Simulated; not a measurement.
**GeOF (doublet): correlated methods under varied settings at a displaced geometry (v1)**

What do other methods and options give for GeOF (doublet) at this geometry, and how long do they take?

Method: the settings change from run to run; program: unnamed code, Gaussian basis.

25 further runs of the same task are left out: 2 for a known fault of the program, 12 that didn't finish, 11 set aside as unsound or not needed.

## (1) The system

The geometry is a PBE0/def2-TZVP stationary point (not a proven minimum) with its atoms shifted at random (size 0.040 Å). No spin-orbit coupling is included. The filled d shell of Ge may be among the frozen orbitals whatever the setting's name suggests; the logs give the count.

3 atoms, charge 0, spin multiplicity 2.

Atoms are counted from 1 here; the program's logs count them from 0.

Bond lengths: F1–Ge3 1.769 Å, O2–Ge3 1.604 Å. Angles: F1–Ge3–O2 119.9°.

Coordinates:

```xyz
3
FGeO
F    -0.0317    0.5082    1.5056
O    -0.0325    0.6242   -1.4135
Ge    0.0154   -0.2704   -0.0825
```

## (2) CISD/cc-pVDZ

File in.yaml:

```yaml
crystal:
  periodic: [false, false, false]
  atoms:
    - {symbol: F, position_ang: [-0.031683, 0.508162, 1.505600]}
    - {symbol: O, position_ang: [-0.032516, 0.624166, -1.413476]}
    - {symbol: Ge, position_ang: [0.015448, -0.270382, -0.082451]}
basis:
  gaussian: {orbitals: cc-pVDZ}
magnetization: {spin_polarized: false, initial_magnetization: 1}
correlation: {active_space: {ras: {orbitals: [8, 1, 30], electrons: 17, max_holes: 2, max_particles: 2}, fixed_orbitals: true}}
accuracy: high
```

On the command line:

```
$ dft run in.yaml --threads 1 --pin off --events-out ev --progress --plain --max-ram 2393MiB
```

Standard output:

```text
Functional definition: HF
  name "HF"
  cite "Fock, Z. Phys. 61, 126 (1930) doi:10.1007/BF01340294"
  parent pbe
  exchange = exact_x
  correlation = 0
1075 factors; integrals over basis functions are off by at most 4.4e-9 eV
mean field evaluation 1: about -61209.5617 eV, gradient 4.6e1 eV
mean field evaluation 2: about -61209.5951 eV, gradient 4.6e1 eV
mean field evaluation 4: about -61214.4536 eV, gradient 8.5e0 eV
mean field evaluation 8: about -61214.6237 eV, gradient 5.8e-1 eV
mean field evaluation 16: about -61214.7500 eV, gradient 2.1e0 eV
mean field evaluation 32: about -61214.6085 eV, gradient 3.3e-1 eV
mean field evaluation 64: about -61214.4683 eV, gradient 1.3e0 eV
mean field evaluation 96: about -61214.6227 eV, gradient 1.7e-1 eV
mean field evaluation 128: about -61214.6239 eV, gradient 5.6e-1 eV
mean field evaluation 160: about -61214.6251 eV, gradient 2.8e-1 eV
mean field evaluation 192: about -61214.6249 eV, gradient 2.5e-1 eV
mean field -61214.84515198 eV, -2249.6040664229 hartree, gradient 2.8e-8 eV, S^2 0.750000; 11 other end points of the search recorded, 0 dependent functions left out
reference -61214.84515198 eV, -2249.6040664229 hartree; 25, 24 occupied and 30, 31 virtual orbitals, 1075 factors
state -61225.59938742 eV, -2249.9992772859 hartree
Total energy: -61225.59938742 eV, -2249.9992772859 hartree
```

Wall time 33 s (1 thread of Arm Neoverse N1, shared host).

From the report: 76,457 determinants.

## (3) MP2 on ROHF/cc-pVDZ

in.yaml: that of step 2 with these lines changed.

```diff
@@ -9,3 +9,4 @@
 magnetization: {spin_polarized: false, initial_magnetization: 1}
-correlation: {active_space: {ras: {orbitals: [8, 1, 30], electrons: 17, max_holes: 2, max_particles: 2}, fixed_orbitals: true}}
+correlation: {method: mp2, electrons: valence}
 accuracy: high
+output: {forces: true}
```

The command is unchanged.

Standard output (excerpt; [...] marks lines left out):

```text
Functional definition: HF
  name "HF"
  cite "Fock, Z. Phys. 61, 126 (1930) doi:10.1007/BF01340294"
  parent pbe
[...]
1075 factors; integrals over basis functions are off by at most 4.4e-9 eV
[...]
mean field -61214.84515198 eV, -2249.6040664229 hartree, gradient 2.8e-8 eV, S^2 0.750000; 11 other end points of the search recorded, 0 dependent functions left out
[...]
11 core orbitals not correlated: weight in the atoms' cores, before any rotation towards them, 1.000 or more for the frozen orbitals, at most 0.000 for the correlated occupied ones
reference -61214.84515198 eV, -2249.6040664229 hartree; 14, 13 occupied and 30, 31 virtual orbitals, 1075 factors
second order -11.83061720 eV of doubles, -0.11357239 eV of singles
[...]
Total energy: -61226.78934157 eV, -2250.0430072942 hartree
Atom 0 at    -0.031683     0.508162     1.505600 Å, force     0.023027    -0.396441    -0.313045 eV/Å
Atom 1 at    -0.032516     0.624166    -1.413476 Å, force    -0.078261     1.475379    -2.626594 eV/Å
Atom 2 at     0.015448    -0.270382    -0.082451 Å, force     0.055234    -1.078938     2.939639 eV/Å
Dipole moment:     0.023617    -0.425535     0.224991 e Å
```

Wall time 34 s (1 thread of Arm Neoverse N1, shared host).

## (4) CCSD on ROHF/cc-pVDZ

in.yaml: that of step 3 with these lines changed.

```diff
@@ -9,4 +9,3 @@
 magnetization: {spin_polarized: false, initial_magnetization: 1}
-correlation: {method: mp2, electrons: valence}
-accuracy: high
-output: {forces: true}
+correlation: {method: ccsd, electrons: valence}
+scf: {lower_state_search: off}
```

The command is unchanged.

Standard output (excerpt; [...] marks lines left out):

```text
Functional definition: HF
  name "HF"
  cite "Fock, Z. Phys. 61, 126 (1930) doi:10.1007/BF01340294"
  parent pbe
[...]
591 factors; integrals over basis functions are off by at most 5.7e-4 eV
[...]
mean field -61214.84478938 eV, -2249.6040530977 hartree, gradient 1.0e-6 eV, S^2 0.750000; 0 other end points of the search recorded, 0 dependent functions left out
11 core orbitals not correlated: weight in the atoms' cores, before any rotation towards them, 1.000 or more for the frozen orbitals, at most 0.000 for the correlated occupied ones
reference -61214.84478938 eV, -2249.6040530977 hartree; 14, 13 occupied and 30, 31 virtual orbitals, 591 factors
second order -11.83058261 eV of doubles, -0.11357160 eV of singles
cycle   1  -11.94007617 eV  change    6.9e-3 eV  update   1.4e-1
[...]
cycle  16  -12.96872767 eV  change    1.4e-5 eV  update   2.1e-5
Total energy: -61227.81351705 eV, -2250.0806450491 hartree
Checks for a lower state left out: stability, starts, cluster_reference, orbital_swaps, neighbouring_geometries, increment
```

Run time: 4.5 s. Hardware: 1 thread of Arm Neoverse N1, shared host.

From the report: correlation -12.9687 eV; T1 0.085; largest double amplitude 0.10.

## (5) HF/cc-pVDZ

in.yaml: that of step 4 with these lines changed.

```diff
@@ -8,4 +8,5 @@
   gaussian: {orbitals: cc-pVDZ}
-magnetization: {spin_polarized: false, initial_magnetization: 1}
-correlation: {method: ccsd, electrons: valence}
+magnetization: {spin_polarized: true, initial_magnetization: 1}
+hamiltonian: {xc: hf}
 scf: {lower_state_search: off}
+output: {forces: true, orbitals: {seedname: orbitals}}
```

Same command.

Standard output (excerpt; [...] marks lines left out):

```text
Functional definition: HF
  name "HF"
  cite "Fock, Z. Phys. 61, 126 (1930) doi:10.1007/BF01340294"
  parent pbe
[...]
591 factors; integrals over basis functions are off by at most 5.7e-4 eV
[...]
mean field -61215.08797814 eV, -2249.6129901197 hartree, gradient 1.6e-6 eV, S^2 0.799557; 0 other end points of the search recorded, 0 dependent functions left out
[...]
reference -61215.08797814 eV, -2249.6129901197 hartree; 25, 24 occupied and 30, 31 virtual orbitals, 591 factors
Total energy: -61215.08797814 eV, -2249.6129901197 hartree
Atom 0 at    -0.031683     0.508162     1.505600 Å, force    -0.015346     0.301567    -0.868553 eV/Å
Atom 1 at    -0.032516     0.624166    -1.413476 Å, force    -0.199695     3.677160    -4.180084 eV/Å
Atom 2 at     0.015448    -0.270382    -0.082451 Å, force     0.215041    -3.978727     5.048637 eV/Å
Dipole moment:     0.014324    -0.252863    -0.014165 e Å
Checks for a lower state left out: stability, starts, cluster_reference, orbital_swaps, neighbouring_geometries, increment
```

Run time: 2 s. Hardware: 1 thread of Arm Neoverse N1, shared host.

From the report: ⟨S²⟩ of the determinant 0.800 (pure doublet: 0.75).

## (6) MP2 on UHF/cc-pVDZ

File in.yaml:

```yaml
crystal:
  periodic: [false, false, false]
  atoms:
    - {symbol: F, position_ang: [-0.031683, 0.508162, 1.505600]}
    - {symbol: O, position_ang: [-0.032516, 0.624166, -1.413476]}
    - {symbol: Ge, position_ang: [0.015448, -0.270382, -0.082451]}
basis:
  gaussian: {orbitals: cc-pVDZ, point_charges: [{charge: -1.00, position_ang: [3.634, -0.845, 0.608]}]}
magnetization: {spin_polarized: true, initial_magnetization: 1}
correlation: {method: mp2, electrons: valence}
scf: {lower_state_search: full}
output: {forces: true}
```

Launched as before.

Standard output (excerpt; [...] marks lines left out):

```text
Functional definition: HF
  name "HF"
  cite "Fock, Z. Phys. 61, 126 (1930) doi:10.1007/BF01340294"
  parent pbe
[...]
591 factors; integrals over basis functions are off by at most 6.5e-4 eV
[...]
mean field -61215.64557542 eV, -2249.6334814418 hartree, gradient 2.5e-6 eV, S^2 0.808338; 15 other end points of the search recorded, 0 dependent functions left out
11 core orbitals not correlated: weight in the atoms' cores, before any rotation towards them, 1.000 or more for the frozen orbitals, at most 0.000 for the correlated occupied ones
reference -61215.64557542 eV, -2249.6334814418 hartree; 14, 13 occupied and 30, 31 virtual orbitals, 591 factors
second order -12.09427448 eV of doubles, -0.00000000 eV of singles
[...]
Total energy: -61227.73984990 eV, -2250.0779378311 hartree
Atom 0 at    -0.031683     0.508162     1.505600 Å, force    -0.233132    -1.425287    -0.112824 eV/Å
Atom 1 at    -0.032516     0.624166    -1.413476 Å, force    -0.466980    -2.623335     1.357527 eV/Å
Atom 2 at     0.015448    -0.270382    -0.082451 Å, force     1.254488     4.179527    -1.224906 eV/Å
Dipole moment:     0.147584    -1.147871     0.644819 e Å
```

Wall time 14 s (1 thread of Arm Neoverse N1, shared host).

From the report: ⟨S²⟩ of the determinant 0.808 (pure doublet: 0.75).

## (7) BCCD(T) on UHF/def2-SVP

File in.yaml:

```yaml
crystal:
  periodic: [false, false, false]
  atoms:
    - {symbol: F, position_ang: [-0.031683, 0.508162, 1.505600]}
    - {symbol: O, position_ang: [-0.032516, 0.624166, -1.413476]}
    - {symbol: Ge, position_ang: [0.015448, -0.270382, -0.082451]}
basis:
  gaussian: {orbitals: def2-SVP}
magnetization: {spin_polarized: true, initial_magnetization: 1}
correlation: {method: bccd_t, electrons: outside_noble_gas}
accuracy: high
output: {forces: true}
```

The command is unchanged.

Standard output (excerpt; [...] marks lines left out):

```text
Functional definition: HF
  name "HF"
  cite "Fock, Z. Phys. 61, 126 (1930) doi:10.1007/BF01340294"
  parent pbe
[...]
1095 factors; integrals over basis functions are off by at most 4.5e-9 eV
[...]
mean field -61204.66266462 eV, -2249.2298669146 hartree, gradient 3.2e-8 eV, S^2 0.799232; 12 other end points of the search recorded, 0 dependent functions left out
determinant -61204.66266462 eV, -2249.2298669146 hartree, with singles and doubles -61216.90955038 eV, -2249.6799316647 hartree
determinant -61203.76779308 eV, -2249.1969809918 hartree, with singles and doubles -61215.22621145 eV, -2249.6180701003 hartree
determinant -61201.97044980 eV, -2249.1309298445 hartree, with singles and doubles -61212.88746410 eV, -2249.5321227205 hartree
16 core orbitals not correlated: weight in the atoms' cores, before any rotation towards them, 0.960 or more for the frozen orbitals, at most 0.037 for the correlated occupied ones
reference -61204.66266462 eV, -2249.2298669146 hartree; 9, 8 occupied and 35, 36 virtual orbitals, 1095 factors
second order -11.49542154 eV of doubles, -0.00000000 eV of singles
cycle   1  -12.11484861 eV  change    1.3e-1 eV  update   6.4e-2
[...]
cycle  36  -12.21084865 eV  change    1.1e-9 eV  update  5.3e-10
perturbative correction -0.48866236 eV, -0.0179580104 hartree
[...]
Total energy: -61217.36217563 eV, -2249.6965653360 hartree
Atom 0 at    -0.031683     0.508162     1.505600 Å, force     0.016454    -0.278592    -0.358483 eV/Å
Atom 1 at    -0.032516     0.624166    -1.413476 Å, force    -0.085428     1.599942    -2.563179 eV/Å
Atom 2 at     0.015448    -0.270382    -0.082451 Å, force     0.068974    -1.321350     2.921662 eV/Å
Dipole moment:     0.026145    -0.467668     0.150736 e Å
```

It took 91 s on 1 thread of Arm Neoverse N1, shared host; peak memory 0.46 GiB.

From the report: ⟨S²⟩ of the determinant 0.799 (pure doublet: 0.75); correlation -12.6995 eV; largest double amplitude 0.07.

## (8) The runs in one table

```tsv
level	correlated	functions	energy (eV)	time
CISD/cc-pVDZ	outside noble gas	55	-61225.5994	33 s
MP2 on ROHF/cc-pVDZ	valence	55	-61226.7893	34 s
CCSD on ROHF/cc-pVDZ	valence	55	-61227.8135	4.5 s
HF/cc-pVDZ		55	-61215.0880	2 s
MP2 on UHF/cc-pVDZ (beside a point charge)	valence	55	-61227.7398	14 s
BCCD(T) on UHF/def2-SVP	outside noble gas	60	-61217.3622	91 s
```

## (9) Summary of results

```
quantity                          value
    runs                              6
quickest                HF/cc-pVDZ, 2 s
 slowest  BCCD(T) on UHF/def2-SVP, 91 s
```

Total energies in different bases, with other cores or another treatment of relativity can't be set against each other. BCCD(T) on UHF/def2-SVP took 46 times as long as HF/cc-pVDZ; the jobs differ in more than the method.
